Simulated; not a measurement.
**CsAsO3 (P-31m): single point in Python**

What energy and properties does CsAsO3 (P-31m) have at the given structure? The task is a single point, for CsAsO3 (P-31m).

All numbers are computed with the Python package of the program. Level of theory: DFT PBEsol, plane waves, PAW.

**1. The structure**

It takes space group P-31m (No. 162, trigonal). The conventional cell has a = 5.041 Å, b = 5.041 Å, c = 9.994 Å, α = 90.00°, β = 90.00°, γ = 120.00°. Around Cs (site symmetry 3m) lie 3 O at 2.73 Å. Around As (site symmetry 32) lie 6 O at 1.88 Å. O (site symmetry m) is surrounded by 2 As at 1.88 Å and 5 O at 2.39 to 2.67 Å and 1 Cs at 2.73 Å.

The script holds or builds the structure itself.

**2. The code**

csaso3_scf.py

```python
# -*- coding: utf-8 -*-
"""SCF run for CsAsO3."""

from pathlib import Path

import dft as az
import numpy as np

lattice = az.Lattice.of(
    [5.0414, 0.0, 0.0],
    [-2.5207, 4.366, 0.0],
    [0.0, 0.0, 9.9941],
)
sites = [
    ("Cs", [0.0, 0.0, 0.2068]),
    ("Cs", [0.0, 0.0, 0.7932]),
    ("As", [1 / 3, 2 / 3, 0.5]),
    ("As", [2 / 3, 1 / 3, 0.5]),
    ("O", [0.0, 0.3982, 0.6082]),
    ("O", [0.3982, 0.0, 0.6082]),
    ("O", [0.3982, 0.3982, 0.3918]),
    ("O", [0.6018, 0.6018, 0.6082]),
    ("O", [0.6018, 0.0, 0.3918]),
    ("O", [0.0, 0.6018, 0.3918]),
]
cell = az.Crystal(lattice=lattice)
for symbol, position in sites:
    cell = cell.atom(symbol, position)

# functional, basis and sampling
base = (
    cell.calculation()
    .kpoints(4, 4, 2, center="gamma")
    .functional("pbesol")
    .occupations("fixed")
    .pseudopotentials("paw")
    .populations()
    .density()
    .forces()
    .band_table()
)
out = base.run(threads=1, pin="off")
r = out.report

print("%-22s %14.5f eV" % ("F = E - TS", r["free_energy_ev"]))
print("%-22s %14.5f eV" % ("E", r["internal_energy_ev"]))
print("%-22s %14.5f eV" % ("Harris-Foulkes", r["harris_foulkes_ev"]))
print("%-22s %14.5f eV" % ("Fermi level", r["fermi_energy_ev"]))

files = Path(out.write_results("tables"))
print((files / "populations.tsv").read_text())

rho = out.density()
total = sum(ch.density_e_per_ang3 for ch in rho.channels[:2]) if len(rho.channels) < 3 else rho.channels[0].density_e_per_ang3
print("grid", rho.dims, "electrons", round(float(total.mean() * rho.cell_volume_ang3), 4))
profile = total.mean(axis=(0, 2))
print("planar average along grid axis 1 (e/A^3):")
print(np.array2string(profile[:: max(len(profile) // 16, 1)], precision=4))

print(base.to_yaml())

# forces in eV per angstrom
print("forces (eV/A)")
for site, force in zip(out.lattice.sites, r["forces_ev_ang"]):
    print(f"  {site.symbol:2s} {force[0]:9.4f} {force[1]:9.4f} {force[2]:9.4f}")

gap = None if "band_edges_ev" not in r else r["band_edges_ev"][1] - r["band_edges_ev"][0]
print("gap on the k mesh:", "none reported" if gap is None else f"{gap:.3f} eV")
```

**3. Launch**

On the command line:

```sh
> python csaso3_scf.py
```

The log of the run:

```text
DeckWarning: basis.ecutwfc = 420 eV, auto-derived from the records' recommended cutoffs: set by Cs (normal level)
F = E - TS               -24162.03697 eV
E                        -24162.03697 eV
[...]
Fermi level                   3.89198 eV
# site	symbol	l	j	q
# orbitals = lowdin
# n_electrons = 84.000000
# spilling = 0.008030
0	Cs	0_5S	-	1.967995
0	Cs	0_6S	-	0.216172
0	Cs	1_5P	-	5.932193
1	Cs	0_5S	-	1.967995
1	Cs	0_6S	-	0.216172
1	Cs	1_5P	-	5.932193
2	As	0_4S	-	1.178710
2	As	1_4P	-	2.039323
2	As	2_3D	-	9.999130
3	As	0_4S	-	1.178710
3	As	1_4P	-	2.039323
3	As	2_3D	-	9.999130
4	O	0_2S	-	1.795222
4	O	1_2P	-	4.981185
5	O	0_2S	-	1.795222
5	O	1_2P	-	4.981185
6	O	0_2S	-	1.795222
6	O	1_2P	-	4.981185
7	O	0_2S	-	1.795222
7	O	1_2P	-	4.981185
8	O	0_2S	-	1.795222
8	O	1_2P	-	4.981185
9	O	0_2S	-	1.795222
9	O	1_2P	-	4.981185
grid (36, 36, 72) electrons 84.0
planar average along grid axis 1 (e/A^3):
[0.4617 0.4064 0.3016 0.222  0.2219 0.3767 0.5674 0.5381 0.4023 0.3388
 0.4023 0.5381 0.5674 0.3767 0.2219 0.222  0.3016 0.4064]
crystal:
  lattice:
    - [5.0414, 0.0, 0.0]
    - [-2.5207, 4.366, 0.0]
    - [0.0, 0.0, 9.9941]
  atoms:
    - { symbol: Cs, position: [0.0, 0.0, 0.2068] }
    - { symbol: Cs, position: [0.0, 0.0, 0.7932] }
    - { symbol: As, position: [0.3333333333333333, 0.6666666666666666, 0.5] }
    - { symbol: As, position: [0.6666666666666666, 0.3333333333333333, 0.5] }
    - { symbol: O, position: [0.0, 0.3982, 0.6082] }
    - { symbol: O, position: [0.3982, 0.0, 0.6082] }
    - { symbol: O, position: [0.3982, 0.3982, 0.3918] }
    - { symbol: O, position: [0.6018, 0.6018, 0.6082] }
    - { symbol: O, position: [0.6018, 0.0, 0.3918] }
    - { symbol: O, position: [0.0, 0.6018, 0.3918] }
kpoints:
  mp_grid:
    grid: [4, 4, 2]
    shift: [0.0, 0.0, 0.0]
hamiltonian:
  xc: pbesol
  pseudopotentials:
    kind: paw
scf:
  occupations:
    method: fixed
output:
  write_density: true
  populations: true
  forces: true
  eigenvalues: true
forces (eV/A)
  Cs   -0.0000   -0.0000    0.3726
  Cs    0.0000    0.0000   -0.3726
  As   -0.0000   -0.0000   -0.0000
  As    0.0000    0.0000    0.0000
  O    -0.0322    0.0558   -0.3475
  O     0.0645    0.0000   -0.3475
  O     0.0322    0.0558    0.3475
  O    -0.0322   -0.0558   -0.3475
  O    -0.0645   -0.0000    0.3475
  O     0.0322   -0.0558    0.3475
gap on the k mesh: 2.313 eV
```

(Warnings from the package without file and line.)

Wall time 8.4 s (1 thread, shared host).

Lines on the test bed's own set-up are left out of the output.

A comment line of the script is reworded here; the code is as run.

**4. What the engine kept of the run**

The report of the run holds:

```csv
item,value
SCF cycles in all,7
k-points solved,8
plane waves,4323
bands,52
valence electrons,84
free energy (eV),-24162.03697
Fermi level (eV),3.892
"lowest empty less highest filled level on the mesh, by band count (eV)",2.313
```

**5. Again, from the shell**

The engine's input of that run, saved to a file, gives the whole log.

input.yaml

```yaml
crystal:
  lattice:
    - [5.0414, 0.0, 0.0]
    - [-2.5207, 4.366, 0.0]
    - [0.0, 0.0, 9.9941]
  atoms:
    - { symbol: Cs, position: [0.0, 0.0, 0.2068] }
    - { symbol: Cs, position: [0.0, 0.0, 0.7932] }
    - { symbol: As, position: [0.3333333333333, 0.6666666666667, 0.5] }
    - { symbol: As, position: [0.6666666666667, 0.3333333333333, 0.5] }
    - { symbol: O, position: [0.0, 0.3982, 0.6082] }
    - { symbol: O, position: [0.3982, 0.0, 0.6082] }
    - { symbol: O, position: [0.3982, 0.3982, 0.3918] }
    - { symbol: O, position: [0.6018, 0.6018, 0.6082] }
    - { symbol: O, position: [0.6018, 0.0, 0.3918] }
    - { symbol: O, position: [0.0, 0.6018, 0.3918] }
kpoints:
  mp_grid: { grid: [4, 4, 2], shift: [0.0, 0.0, 0.0] }
hamiltonian:
  xc: pbesol
  pseudopotentials: { kind: paw }
scf:
  occupations: { method: fixed }
output:
  write_density: true
  populations: true
  forces: true
  eigenvalues: true
```

On the command line:

```sh
> dft run input.yaml --threads 1 --pin off --max-ram 3072MiB --backend cpu --events-out ev --progress --plain --runs-dir out
```

The log of the run, shortened:

```text
Warning: RAYON_NUM_THREADS=1 ignored (pool sized by the plan → 1); use --threads N
[...]
Pseudopotentials: kind: paw
Pseudopotential: Cs, paw, valence charge 9, recommended cutoff 420 eV (normal), Cs.paw
Pseudopotential: As, paw, valence charge 15, recommended cutoff 420 eV (normal), As.paw
Pseudopotential: O, paw, valence charge 6, recommended cutoff 420 eV (normal), O.paw
Functional definition: PBEsol
[...]
Crystal: 10 atoms, lattice volume = 219.978 Å³
Basis set: ecut = 420 eV, 4323 PW (Γ), exchange–correlation on 72×72×144 points (8 copies of the dense FFT grid, shifted against one another)
Bands: 52, of which v1, the nominal top of the filled ones, is band 42 counted from 1 (41 counted from 0)
Symmetry: 12 space group operations
Space group: P-31m (ITA 162), of the structure as read, at distance tolerance 6.0e-5 Å
k-points: 8 of 32
[...]
SCF converged after 7 iterations
Free energy (F): -24162.036970 eV
[...]
E sigma→0 (E₀):  -24162.036970 eV
Fermi energy:    3.891977 eV
[...]
--- Forces (eV/Å), atoms counted from 1 ---
  atom   1  Cs    -0.00000000    -0.00000000     0.37262453
  atom   2  Cs     0.00000000     0.00000000    -0.37262453
  atom   3  As    -0.00000000    -0.00000000    -0.00000000
  atom   4  As     0.00000000     0.00000000     0.00000000
  atom   5  O     -0.03223144     0.05582650    -0.34753135
  atom   6  O      0.06446288     0.00000000    -0.34753135
  atom   7  O      0.03223144     0.05582650     0.34753135
  atom   8  O     -0.03223144    -0.05582650    -0.34753135
[...]
--- Band table (eV; the first three rows and the last of 8) ---
[...]
--- Löwdin populations: 10 sites ---
  site symbol       q [e]
     0     Cs      8.1164
     1     Cs      8.1164
     2     As     13.2172
     3     As     13.2172
     4      O      6.7764
     5      O      6.7764
     6      O      6.7764
     7      O      6.7764
     8      O      6.7764
     9      O      6.7764
  spilling = 0.008030 (of n_electrons = 84.000000)
```

Run time: 8 s. Hardware: 1 thread of an Arm CPU, shared host; peak memory 0.45 GiB.

Script and command line differ by 0.000 meV in the energy.

**6. Summary of results**

| quantity | value |
| --- | --- |
| free energy | -24162.0370 eV (-2416.2037 eV/atom) |
| gap on the mesh | 2.31 eV |
| largest force | 0.373 eV/Å |

What this shows: On the mesh the gap is 2.31 eV; the true edges may lie between its points. Spin-orbit coupling is missing; it shifts edges that sit on the heavy atoms' p or d states. Forces reach 0.37 eV/Å, so the atoms aren't at rest. Reading the output:
- Under fixed occupations the level called the Fermi level is the highest filled one on the SCF mesh; off the mesh a filled band can lie a little above it.
- The zero of the levels is a convention of the potentials, so an absolute Fermi energy is no work function.
- Densities and potentials on the grid are those of the valence electrons, and inside the cores they hang on the potentials used.
- The structure comes from a database of computed cells and needn't be a stable or known phase.
- Levels are Kohn-Sham eigenvalues on this mesh, without spin-orbit coupling.
